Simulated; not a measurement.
# NaHF2: one atom moved over a plane, part 2 of 2

Aim: for NaHF2, map the energy of atom 1 (Na) over a plane.

DFT PBEsol, scalar-relativistic, plane waves, PAW. Earlier steps stand in the parts before.

### Step 8. p = -0.300, q = -0.600

Input file input.yaml:

```yaml
crystal:
  lattice:
    - [1.7284452171, 0.9979183114, 4.6388706988]
    - [-1.7284452171, 0.9979183114, 4.6388706988]
    - [0.0, -1.9958366228, 4.6388706988]
  atoms:
    - { symbol: Na, position: [-0.1869917991, -0.0134254071, 0.2004172062] }
    - { symbol: H, position: [0.5, 0.5, 0.5] }
    - { symbol: F, position: [0.41, 0.41, 0.41] }
    - { symbol: F, position: [0.59, 0.59, 0.59] }
basis:
  ecutwfc: 420
kpoints:
  mp_grid: { grid: [12, 12, 12] }
hamiltonian:
  xc: pbesol
scf:
  occupations: { method: gaussian, width: 0.05 }
output:
  forces: true
  stress: true
  eigenvalues: true
  write_density: true
  write_potential: true
  elf: true
  volumetric_format: npy
```

Command:

```console
$ dft run input.yaml --threads 1 --pin off --max-ram 2560MiB --backend cpu --events-out ev --progress --plain --runs-dir out
```

The program printed:

```text
Warning: RAYON_NUM_THREADS=1 ignored (pool sized by the plan → 1); use --threads N
basis.fft_grid_basis auto: the FFT boxes are laid along the combinations [[1, -1, 0], [0, 1, 0], [0, -1, 1]] of the cell's own vectors, 3.457, 5.050 and 3.457 Å long. The dense box has 24×36×24 points. Along the cell's own vectors, as sized, it would have 36×36×36, 2.25 times as many. basis.fft_grid_basis: typed keeps the cell's own vectors: state it where this run's energies or levels are differenced outside the engine with another run's, or held beside a run that keeps those vectors. Those combinations have planes normal to reciprocal vector 3, as the cell's own vectors have. Each planar average written beside output.write_density, output.write_potential has a row for each plane of the box: 24. The volumetric files lie along those combinations, not along the cell's own vectors: a cube or XSF file states them, and fields.json those of NumPy files.
Engine: dft, aarch64-unknown-linux-gnu
Pseudopotentials: kind: paw
Pseudopotential: Na, paw, valence charge 9, recommended cutoff 420 eV (normal), Na.paw
Pseudopotential: H, paw, valence charge 1, recommended cutoff 420 eV (normal), H.paw
Pseudopotential: F, paw, valence charge 7, recommended cutoff 420 eV (normal), F.paw
Functional definition: PBEsol
  exchange = pbesol_x
  correlation = pbesol_c
Crystal: 4 atoms, lattice volume = 48.008 Å³
Basis set: ecut = 420 eV, 945 PW (Γ), FFT grids on a1−a2, a2, −a2+a3, exchange–correlation on 48×72×48 points (8 copies of the dense FFT grid, shifted against one another)
Bands: 16, of which v1, the nominal top of the filled ones, is band 12 counted from 1 (11 counted from 0)
Symmetry: 1 space group operations
Space group: P1 (ITA 1), of the structure as read, at distance tolerance 3.6e-5 Å
k-points: 868 of 1728 (time reversal used)
Non-local potential: Na, projectors of the file, l = 0: 3, l = 1: 2, l = 2: 1
Non-local potential: H, projectors of the file, l = 0: 2, l = 1: 1
Non-local potential: F, projectors of the file, l = 0: 2, l = 1: 2, l = 2: 1
PAW form: soft (Blöchl's): semilocal exchange-correlation on the pseudo side does not see the compensation charge
PAW frozen core: Na, regenerated for the run's functional, and the local potential with it (the file was generated under x = pbe(κ = 0.804, μ = 0.2195149727645171), c = pbe(β = 0.06672455060314922))
PAW frozen core: F, regenerated for the run's functional, and the local potential with it (the file was generated under x = pbe(κ = 0.804, μ = 0.2195149727645171), c = pbe(β = 0.06672455060314922))
PAW one-centre angular grid: Na, 110 points (default); XC on 64 Gauss nodes
PAW one-centre angular grid: H, 110 points (default); XC on 64 Gauss nodes
PAW one-centre angular grid: F, 110 points (default); XC on 64 Gauss nodes
Initial density: superposition of atomic densities (neutral atoms: chi_scale 0, normalization atom), corrected by the library's trained network
Initial wavefunctions: pseudopotential atomic-orbital guess
Functional: x = pbesol(κ = 0.804, μ = 0.12345679012345678), c = pbesol(β = 0.046)
SCF iter   1: F=—  HF=-3094.516414 eV  |F-HF|=—  |Δ(HF+E_count)|=         —  Δρ=9.24e-3  dr2=2.20e-2  ethr=1.77e-3  ⟨swp⟩=5.5  Hψ=67635  notcnv=0
preconditioner: auto → none  [insulator: Δε(μ)=6.535 eV  Ē_g=21.538 eV  σ=0.050 eV  W_gap=1.00  n_scr=14 (ndim 8)  ℏωp=25.1 eV  f_vac=0.275  D(μ)=0.00/eV (n_scr^D=0)  ε∞_Penn≈2.4]
SCF iter   2: F=—  HF=-3094.511015 eV  |F-HF|=—  |Δ(HF+E_count)|=   5.40e-3  Δρ=3.07e-3  dr2=2.92e-3  ethr=9.16e-5  ⟨swp⟩=2.1  Hψ=33102  notcnv=0
SCF iter   3: F=—  HF=-3094.510311 eV  |F-HF|=—  |Δ(HF+E_count)|=   7.04e-4  Δρ=7.28e-4  dr2=1.12e-4  ethr=1.22e-5  ⟨swp⟩=2.0  Hψ=19947  notcnv=0
SCF iter   4: F=—  HF=-3094.510428 eV  |F-HF|=—  |Δ(HF+E_count)|=   1.17e-4  Δρ=2.05e-4  dr2=8.19e-6  ethr=4.65e-7  ⟨swp⟩=2.7  Hψ=23578  notcnv=0
SCF iter   5: F=—  HF=-3094.510456 eV  |F-HF|=—  |Δ(HF+E_count)|=   2.75e-5  Δρ=3.58e-5  dr2=3.36e-7  ethr=3.41e-8  ⟨swp⟩=2.1  Hψ=20924  notcnv=0
SCF iter   6: F=—  HF=-3094.510456 eV  |F-HF|=—  |Δ(HF+E_count)|=   3.07e-7  Δρ=2.27e-5  dr2=1.49e-7  ethr=4.17e-10  ⟨swp⟩=9.0  Hψ=99606  notcnv=0
SCF iter   7: F=-3094.510456 eV  HF=-3094.510456 eV  |F-HF|=3.43e-9  |Δ(HF+E_count)|=   1.27e-8  Δρ=5.41e-6  dr2=8.11e-9  ethr=4.17e-10  ⟨swp⟩=7.2  Hψ=76066  notcnv=0
SCF 1 converged in 7 iterations: F = -3094.510456 eV  dr2 = 8.11e-9
SCF converged after 7 iterations
Free energy (F): -3094.510456 eV
Harris-Foulkes:  -3094.510456 eV  (|F-HF|=3.43e-9)
Internal energy: -3094.510456 eV  (E = F + TS)
E sigma→0 (E₀):  -3094.510456 eV
Fermi energy:    1.477389 eV
--- Per-component energies (eV) ---
  E_band       = -334.366151
  E_kinetic    = 547.760575
  E_local      = -2809.920074  (includes V_loc(G=0)·N_el)
  E_nonlocal   = 266.130590
  E_hartree    = 1048.336244
  E_xc         = -204.857629
  E_vxc        = -264.442441  (∫ρ·V_xc dr)
  E_paw        = -641.230200  (= ΣΔE_a)
  E_vpaw       = -170.571094  (= ΣTr[D̂ρ^β])
  E_aug_tail   = 0.003447  (compensation charges beyond the density's cutoff)
  E_ewald      = -1300.872989
  E_core_change = 0.139579  (= ΣΔE_core)
  E_smearing   = -0.000000  (= −TS)
  E_closure    = 0.000000  (closes the sum)
  Σ components = -3094.510456   (vs F -3094.510456, Δ=0.00e0)
--- Forces (eV/Å), atoms counted from 1 ---
  atom   1  Na     1.73432597     3.78563655     0.51264891
  atom   2  H     -0.05097255    -0.10962824     0.00434852
  atom   3  F     -2.26359230    -0.71108241     3.88674299
  atom   4  F      0.58021724    -2.96491706    -4.40366305
  max |Σ_I F_I| component: 7.74e-5 eV/Å
--- Stress (GPa, compression-positive) ---
       11.202589       0.071471     -10.619386
        0.071469      13.851755       8.412215
      -10.619388       8.412215      -2.439467
  P = ⅓ Tr σ = 7.5383 GPa (75.383 kbar)
--- Band table (eV; the first three rows and the last of 868) ---
  k-point 0: bands = ["-47.5185", "-21.9571", "-21.6110", "-19.5827", "-19.4655", "-18.9698", "-6.2085", "-2.2475", "-2.2339", "-2.2085", "-2.0881", "-2.0045", "4.8003", "11.3154", "11.9660", "13.7623"]
  k-point 1: bands = ["-47.5181", "-21.9596", "-21.6085", "-19.5858", "-19.4573", "-18.9727", "-6.1834", "-2.3378", "-2.2499", "-2.2361", "-2.1033", "-1.9903", "4.9810", "11.3722", "12.0357", "13.6704"]
  k-point 2: bands = ["-47.5171", "-21.9664", "-21.6015", "-19.5922", "-19.4366", "-18.9807", "-6.1139", "-2.5779", "-2.3085", "-2.2607", "-2.1275", "-1.9981", "5.4815", "11.5192", "12.1828", "13.4555"]
  k-point 867: bands = ["-47.5184", "-22.1023", "-21.4054", "-19.5844", "-19.3745", "-19.1545", "-5.6599", "-3.1035", "-2.4032", "-2.2991", "-1.9178", "-1.8797", "6.6230", "7.9601", "11.7586", "17.0276"]
```

Wall time 85 s (1 thread of Arm Neoverse V1, shared host); peak memory 0.86 GiB.

Density in a lattice plane of the grid's cell (edges 3.46 and 3.46 Å, at 0.000 of the third edge), which holds Na.

Values in e/Å³, 12 rows by 12 columns:
```
 0.25  0.13  0.04  0.03  0.03  0.05  0.06  0.06  0.06  0.08  0.16  0.27
 0.05  0.04  0.03  0.02  0.03  0.06  0.08  0.10  0.09  0.06  0.05  0.05
 0.03  0.03  0.02  0.02  0.03  0.06  0.10  0.13  0.13  0.10  0.06  0.04
 0.04  0.03  0.03  0.03  0.03  0.05  0.09  0.13  0.16  0.13  0.09  0.05
 0.05  0.05  0.06  0.06  0.05  0.05  0.08  0.12  0.15  0.14  0.10  0.06
 0.05  0.06  0.08  0.09  0.09  0.07  0.09  0.17  0.23  0.20  0.12  0.07
 0.06  0.07  0.10  0.13  0.13  0.11  0.15  0.50  1.44  1.52  0.57  0.16
 0.14  0.07  0.09  0.13  0.16  0.15  0.20  1.16  5.40  8.41  4.91  0.97
 0.61  0.11  0.07  0.10  0.13  0.14  0.16  0.95  6.51 15.84 16.11  6.47
 2.21  0.25  0.05  0.06  0.09  0.10  0.10  0.32  2.73 13.21 19.78 12.30
 2.72  0.38  0.06  0.04  0.05  0.06  0.07  0.11  0.47  4.15 10.02  8.84
 1.08  0.29  0.06  0.03  0.04  0.05  0.05  0.06  0.09  0.33  1.19  2.00
```
Columns run along the first of these edges and rows up along the second, over one cell in 12 and 12 even steps from the bottom left corner. Atoms in the plane (fractional): Na at (0.81, 0.20).

ELF in the same plane.

Ten even steps from ' ' (0.00) to '@' (0.63):
```
##**--..                              ::==**####
--::..                                    ..::--
                    ......::::......            
                    ..::----------::..          
                    ..::--====++++==--::..      
                      ..::--==++++++==--..      
                        ..::----======--::..    
        ......              ....::::::::::..    
      ....::::..                    ......      
      ..::------..                              
      ..::--====--..      ..::--====--::..      
      ..::==++++==::..    ::++##%%%%%%##++--..  
        ::--++++++--..    ::**%%@@@@%%%%%%##++::
::      ..--==++++==::    ::**@@@@%%##**##%%%%**
**::      ..--======::..  ..++%%@@##++==++##%%%%
@@++::      ..::----::..    --##@@##++----++##@@
@@##==        ..........    ::==%%%%##++--++##@@
@@%%++..                      ::**%%@@%%##**##@@
@@%%**::                        ::**%%@@@@@@@@@@
@@%%++::                          ..==##@@@@@@@@
```
Columns run along the first of these edges and rows up along the second, over one cell in 24 and 20 even steps from the bottom left corner. Atoms in the plane (fractional): Na at (0.81, 0.20).

Both are smooth fields of the valence electrons: close to the nuclei they are not physical.

Outside the cores ELF peaks at 0.84 in the shell around F, 0.6 Å from F; 0.81 at H.

### Step 9. At p = -0.300, q = 0.000

Edit input.yaml of step 8 so:

```diff
@@ -6,3 +6,3 @@
   atoms:
-    - { symbol: Na, position: [-0.1869917991, -0.0134254071, 0.2004172062] }
+    - { symbol: Na, position: [-0.086783196, 0.086783196, 0.0] }
     - { symbol: H, position: [0.5, 0.5, 0.5] }
@@ -22,5 +22 @@
   eigenvalues: true
-  write_density: true
-  write_potential: true
-  elf: true
-  volumetric_format: npy
```

Command:

```console
$ dft run input.yaml --threads 1 --pin off --max-ram 2560MiB --backend cpu --events-out ev --progress --plain --runs-dir out
```

The program printed:

```text
[... 36 lines left out ...]
SCF 1 converged in 6 iterations: F = -3095.452760 eV  dr2 = 1.69e-9
SCF converged after 6 iterations
Free energy (F): -3095.452760 eV
Harris-Foulkes:  -3095.452760 eV  (|F-HF|=3.14e-9)
Internal energy: -3095.452760 eV  (E = F + TS)
E sigma→0 (E₀):  -3095.452760 eV
Fermi energy:    1.497631 eV
--- Per-component energies (eV) ---
  E_band       = -335.350963
  E_kinetic    = 545.222120
  E_local      = -2730.114049  (includes V_loc(G=0)·N_el)
  E_nonlocal   = 264.948728
  E_hartree    = 1009.482535
  E_xc         = -204.352741
  E_vxc        = -263.745062  (∫ρ·V_xc dr)
  E_paw        = -640.951500  (= ΣΔE_a)
  E_vpaw       = -170.630255  (= ΣTr[D̂ρ^β])
  E_aug_tail   = 0.003320  (compensation charges beyond the density's cutoff)
  E_ewald      = -1339.830753
  E_core_change = 0.139579  (= ΣΔE_core)
  E_smearing   = -0.000000  (= −TS)
  E_closure    = 0.000000  (closes the sum)
  Σ components = -3095.452760   (vs F -3095.452760, Δ=0.00e0)
--- Forces (eV/Å), atoms counted from 1 ---
  atom   1  Na     1.24634538     0.00000000    -0.00000000
  atom   2  H     -0.03891776     0.00000000     0.00000000
  atom   3  F     -0.60371695    -0.28927605     2.59098659
  atom   4  F     -0.60371695     0.28927605    -2.59098659
  max |Σ_I F_I| component: 6.29e-6 eV/Å
--- Stress (GPa, compression-positive) ---
        4.473141       0.000000       0.000000
        0.000000       3.113802      -2.165607
        0.000000      -2.165608     -13.534295
  P = ⅓ Tr σ = -1.9825 GPa (-19.825 kbar)
--- Band table (eV; the first three rows and the last of 476) ---
  k-point 0: bands = ["-47.7135", "-21.7634", "-21.1612", "-19.7804", "-19.7521", "-19.5157", "-6.2060", "-2.2000", "-2.1752", "-2.1343", "-2.0829", "-2.0505", "4.8160", "11.3380", "12.3098", "13.7477"]
  k-point 1: bands = ["-47.7131", "-21.7699", "-21.1522", "-19.7901", "-19.7338", "-19.5244", "-6.1808", "-2.3032", "-2.1969", "-2.1455", "-2.1185", "-2.0159", "4.9962", "11.4225", "12.3588", "13.6529"]
  k-point 2: bands = ["-47.7121", "-21.7872", "-21.1272", "-19.8036", "-19.6979", "-19.5478", "-6.1109", "-2.5417", "-2.2780", "-2.1646", "-2.1487", "-2.0076", "5.4941", "11.6406", "12.4386", "13.4371"]
  k-point 475: bands = ["-47.7135", "-21.7282", "-21.1566", "-19.7805", "-19.7258", "-19.6170", "-5.5825", "-3.0981", "-2.4203", "-2.3953", "-1.8367", "-1.8208", "6.5933", "8.2166", "11.8717", "17.3088"]
```

It took 24 s on 1 thread of Arm Neoverse V1, shared host; peak memory 0.61 GiB.

### Step 10. At p = 0.000, q = -0.300

Edit input.yaml of step 9 so:

```diff
@@ -6,3 +6,3 @@
   atoms:
-    - { symbol: Na, position: [-0.086783196, 0.086783196, 0.0] }
+    - { symbol: Na, position: [-0.0501043016, -0.0501043016, 0.1002086031] }
     - { symbol: H, position: [0.5, 0.5, 0.5] }
```

Command:

```console
$ dft run input.yaml --threads 1 --pin off --max-ram 2560MiB --backend cpu --events-out ev --progress --plain --runs-dir out
```

The program printed:

```text
Warning: RAYON_NUM_THREADS=1 ignored (pool sized by the plan → 1); use --threads N
basis.fft_grid_basis auto: the FFT boxes are laid along the combinations [[1, 0, -1], [0, 1, -1], [0, 0, 1]] of the cell's own vectors, 3.457, 3.457 and 5.050 Å long. The dense box has 24×24×36 points. Along the cell's own vectors, as sized, it would have 36×36×36, 2.25 times as many. basis.fft_grid_basis: typed keeps the cell's own vectors: state it where this run's energies or levels are differenced outside the engine with another run's, or held beside a run that keeps those vectors.
[... 8 set-up lines as earlier in the session ...]
Crystal: 4 atoms, lattice volume = 48.008 Å³
Basis set: ecut = 420 eV, 945 PW (Γ), FFT grids on a1−a3, a2−a3, a3, exchange–correlation on 48×48×72 points (8 copies of the dense FFT grid, shifted against one another)
Bands: 16, of which v1, the nominal top of the filled ones, is band 12 counted from 1 (11 counted from 0)
[... 2 set-up lines as earlier in the session ...]
k-points: 476 of 1728 (time reversal used)
[... 12 set-up lines as earlier in the session ...]
SCF iter   1: F=—  HF=-3095.460317 eV  |F-HF|=—  |Δ(HF+E_count)|=         —  Δρ=1.02e-2  dr2=2.83e-2  ethr=1.77e-3  ⟨swp⟩=5.4  Hψ=36139  notcnv=0
preconditioner: auto → none  [insulator: Δε(μ)=6.508 eV  Ē_g=21.665 eV  σ=0.050 eV  W_gap=1.00  n_scr=14 (ndim 8)  ℏωp=25.1 eV  f_vac=0.262  D(μ)=0.00/eV (n_scr^D=0)  ε∞_Penn≈2.3]
SCF iter   2: F=—  HF=-3095.453224 eV  |F-HF|=—  |Δ(HF+E_count)|=   7.09e-3  Δρ=4.01e-3  dr2=4.43e-3  ethr=1.18e-4  ⟨swp⟩=2.0  Hψ=18473  notcnv=0
SCF iter   3: F=—  HF=-3095.451911 eV  |F-HF|=—  |Δ(HF+E_count)|=   1.31e-3  Δρ=5.52e-4  dr2=5.78e-5  ethr=1.85e-5  ⟨swp⟩=2.0  Hψ=12069  notcnv=0
SCF iter   4: F=—  HF=-3095.452044 eV  |F-HF|=—  |Δ(HF+E_count)|=   1.32e-4  Δρ=1.60e-4  dr2=3.39e-6  ethr=2.41e-7  ⟨swp⟩=2.5  Hψ=13214  notcnv=0
SCF iter   5: F=—  HF=-3095.452058 eV  |F-HF|=—  |Δ(HF+E_count)|=   1.45e-5  Δρ=2.55e-5  dr2=1.79e-7  ethr=1.41e-8  ⟨swp⟩=2.0  Hψ=11389  notcnv=0
SCF iter   6: F=-3095.452058 eV  HF=-3095.452058 eV  |F-HF|=5.31e-8  |Δ(HF+E_count)|=   1.04e-7  Δρ=1.66e-5  dr2=8.00e-8  ethr=4.17e-10  ⟨swp⟩=5.0  Hψ=32453  notcnv=0
SCF 1 converged in 6 iterations: F = -3095.452058 eV  dr2 = 8.00e-8
SCF converged after 6 iterations
Free energy (F): -3095.452058 eV
Harris-Foulkes:  -3095.452058 eV  (|F-HF|=5.31e-8)
Internal energy: -3095.452058 eV  (E = F + TS)
E sigma→0 (E₀):  -3095.452058 eV
Fermi energy:    1.498919 eV
--- Per-component energies (eV) ---
  E_band       = -335.350730
  E_kinetic    = 545.222839
  E_local      = -2730.123931  (includes V_loc(G=0)·N_el)
  E_nonlocal   = 264.949166
  E_hartree    = 1009.486521
  E_xc         = -204.352833
  E_vxc        = -263.745178  (∫ρ·V_xc dr)
  E_paw        = -640.951478  (= ΣΔE_a)
  E_vpaw       = -170.629934  (= ΣTr[D̂ρ^β])
  E_aug_tail   = 0.003251  (compensation charges beyond the density's cutoff)
  E_ewald      = -1339.825172
  E_core_change = 0.139579  (= ΣΔE_core)
  E_smearing   = -0.000000  (= −TS)
  E_closure    = 0.000000  (closes the sum)
  Σ components = -3095.452058   (vs F -3095.452058, Δ=0.00e0)
--- Forces (eV/Å), atoms counted from 1 ---
  atom   1  Na     0.00000000     1.26048232     0.19558791
  atom   2  H      0.00000000    -0.03926903     0.00144177
  atom   3  F      0.00000000    -0.30916879     2.49388985
  atom   4  F     -0.00000000    -0.91204259    -2.69070811
  max |Σ_I F_I| component: 2.11e-4 eV/Å
--- Stress (GPa, compression-positive) ---
        2.874570       0.000000      -0.000000
        0.000000       4.716321       2.255945
       -0.000000       2.255947     -13.524751
  P = ⅓ Tr σ = -1.9780 GPa (-19.780 kbar)
--- Band table (eV; the first three rows and the last of 476) ---
  k-point 0: bands = ["-47.7135", "-21.7648", "-21.1598", "-19.7794", "-19.7548", "-19.5140", "-6.2059", "-2.1946", "-2.1850", "-2.1246", "-2.0911", "-2.0475", "4.8160", "11.3380", "12.3099", "13.7478"]
  k-point 1: bands = ["-47.7131", "-21.7687", "-21.1514", "-19.7808", "-19.7462", "-19.5236", "-6.1804", "-2.2915", "-2.1942", "-2.1835", "-2.0986", "-2.0139", "4.9969", "11.4173", "12.3585", "13.6551"]
  k-point 2: bands = ["-47.7122", "-21.7792", "-21.1278", "-19.7847", "-19.7244", "-19.5489", "-6.1095", "-2.5340", "-2.2727", "-2.2194", "-2.1189", "-2.0021", "5.4966", "11.6229", "12.4350", "13.4494"]
  k-point 475: bands = ["-47.7135", "-21.7294", "-21.1557", "-19.7794", "-19.7309", "-19.6127", "-5.5825", "-3.0981", "-2.4211", "-2.3945", "-1.8393", "-1.8182", "6.5933", "8.2167", "11.8717", "17.3214"]
```

It took 25 s on 1 thread of Arm Neoverse V1, shared host; peak memory 0.61 GiB.

### Step 11. p = -0.300, q = -0.300

Edit input.yaml of step 10 so:

```diff
@@ -6,3 +6,3 @@
   atoms:
-    - { symbol: Na, position: [-0.0501043016, -0.0501043016, 0.1002086031] }
+    - { symbol: Na, position: [-0.1368874975, 0.0366788944, 0.1002086031] }
     - { symbol: H, position: [0.5, 0.5, 0.5] }
```

Command:

```console
$ dft run input.yaml --threads 1 --pin off --max-ram 2560MiB --backend cpu --events-out ev --progress --plain --runs-dir out
```

The program printed:

```text
[... 35 lines left out ...]
SCF 1 converged in 6 iterations: F = -3095.250067 eV  dr2 = 4.82e-8
SCF converged after 6 iterations
Free energy (F): -3095.250067 eV
Harris-Foulkes:  -3095.250067 eV  (|F-HF|=2.38e-8)
Internal energy: -3095.250067 eV  (E = F + TS)
E sigma→0 (E₀):  -3095.250067 eV
Fermi energy:    1.491797 eV
--- Per-component energies (eV) ---
  E_band       = -335.096657
  E_kinetic    = 545.847712
  E_local      = -2750.738740  (includes V_loc(G=0)·N_el)
  E_nonlocal   = 265.223297
  E_hartree    = 1019.558509
  E_xc         = -204.482568
  E_vxc        = -263.924978  (∫ρ·V_xc dr)
  E_paw        = -641.023266  (= ΣΔE_a)
  E_vpaw       = -170.624927  (= ΣTr[D̂ρ^β])
  E_aug_tail   = 0.003209  (compensation charges beyond the density's cutoff)
  E_ewald      = -1329.777798
  E_core_change = 0.139579  (= ΣΔE_core)
  E_smearing   = -0.000000  (= −TS)
  E_closure    = 0.000000  (closes the sum)
  Σ components = -3095.250067   (vs F -3095.250067, Δ=0.00e0)
--- Forces (eV/Å), atoms counted from 1 ---
  atom   1  Na     1.47350459     1.41666677    -0.42115228
  atom   2  H     -0.04453810    -0.04316916    -0.00293785
  atom   3  F     -1.35396218    -0.71072809     3.13109431
  atom   4  F     -0.07499547    -0.66278069    -2.70715429
  max |Σ_I F_I| component: 1.50e-4 eV/Å
--- Stress (GPa, compression-positive) ---
        6.432684       1.568784      -4.781991
        1.568784       5.473688      -0.177768
       -4.781995      -0.177767     -11.208319
  P = ⅓ Tr σ = 0.2327 GPa (2.327 kbar)
--- Band table (eV; the first three rows and the last of 868) ---
  k-point 0: bands = ["-47.6570", "-21.8212", "-21.2548", "-19.7262", "-19.6777", "-19.3797", "-6.2104", "-2.2239", "-2.2028", "-2.1513", "-2.0874", "-2.0318", "4.8127", "11.3292", "12.2140", "13.7465"]
  k-point 1: bands = ["-47.6566", "-21.8255", "-21.2496", "-19.7340", "-19.6611", "-19.3870", "-6.1853", "-2.3142", "-2.2329", "-2.1682", "-2.1104", "-2.0080", "4.9929", "11.4084", "12.2663", "13.6523"]
  k-point 2: bands = ["-47.6556", "-21.8372", "-21.2349", "-19.7459", "-19.6252", "-19.4073", "-6.1156", "-2.5525", "-2.2994", "-2.2024", "-2.1312", "-2.0073", "5.4913", "11.6120", "12.3610", "13.4348"]
  k-point 867: bands = ["-47.6570", "-21.8115", "-21.2263", "-19.7263", "-19.6373", "-19.4921", "-5.6121", "-3.1012", "-2.4231", "-2.3721", "-1.8669", "-1.8291", "6.6008", "8.1508", "11.8340", "17.2002"]
```

It took 46 s on 1 thread of Arm Neoverse V1, shared host; peak memory 0.87 GiB.

### Step 12. The scan collected

Energy above the undisturbed cell in eV/cell; points alike by symmetry are filled in, and a dash was not computed:

```csv
p \ q,-0.600,-0.300,0.000,0.300,0.600
-0.600,2.200,1.200,0.845,1.200,2.200
-0.300,1.116,0.376,0.174,0.376,1.116
0.000,0.891,0.174,0.000,0.174,0.891
0.300,1.116,0.376,0.174,0.376,1.116
0.600,2.200,1.200,0.845,1.200,2.200
```

Pressure in GPa:

| p \ q | -0.600 | -0.300 | 0.000 | 0.300 | 0.600 |
| --- | --- | --- | --- | --- | --- |
| -0.600 | 16.6 | 8.0 | 5.0 | 8.0 | 16.6 |
| -0.300 | 7.5 | 0.2 | -2.0 | 0.2 | 7.5 |
| 0.000 | 5.3 | -2.0 | -4.0 | -2.0 | 5.3 |
| 0.300 | 7.5 | 0.2 | -2.0 | 0.2 | 7.5 |
| 0.600 | 16.6 | 8.0 | 5.0 | 8.0 | 16.6 |

Gap on the mesh in eV:

```
 p \ q  -0.600  -0.300  0.000  0.300  0.600
-0.600    6.57    6.63   6.66   6.63   6.57
-0.300    6.65    6.64   6.64   6.64   6.65
 0.000    6.63    6.63   6.63   6.63   6.63
 0.300    6.65    6.64   6.64   6.64   6.65
 0.600    6.57    6.63   6.66   6.63   6.57
```

### Step 13. Results

This closing draws on all 2 parts.

| quantity | value |
| --- | --- |
| highest point | 2.200 eV/cell at (p, q) = (-0.600, -0.600) |
| lowest point away from the origin | 0.174 eV/cell at (-0.300, 0.000) |

What this shows: No computed point lies below the origin. Read as harmonic, the points at ±0.300 Å give force constants of 3.86 eV/Å² along p and 3.87 eV/Å² along q, so the site is nearly isotropic in this plane. The gap on the mesh runs from 6.57 to 6.66 eV over the map.
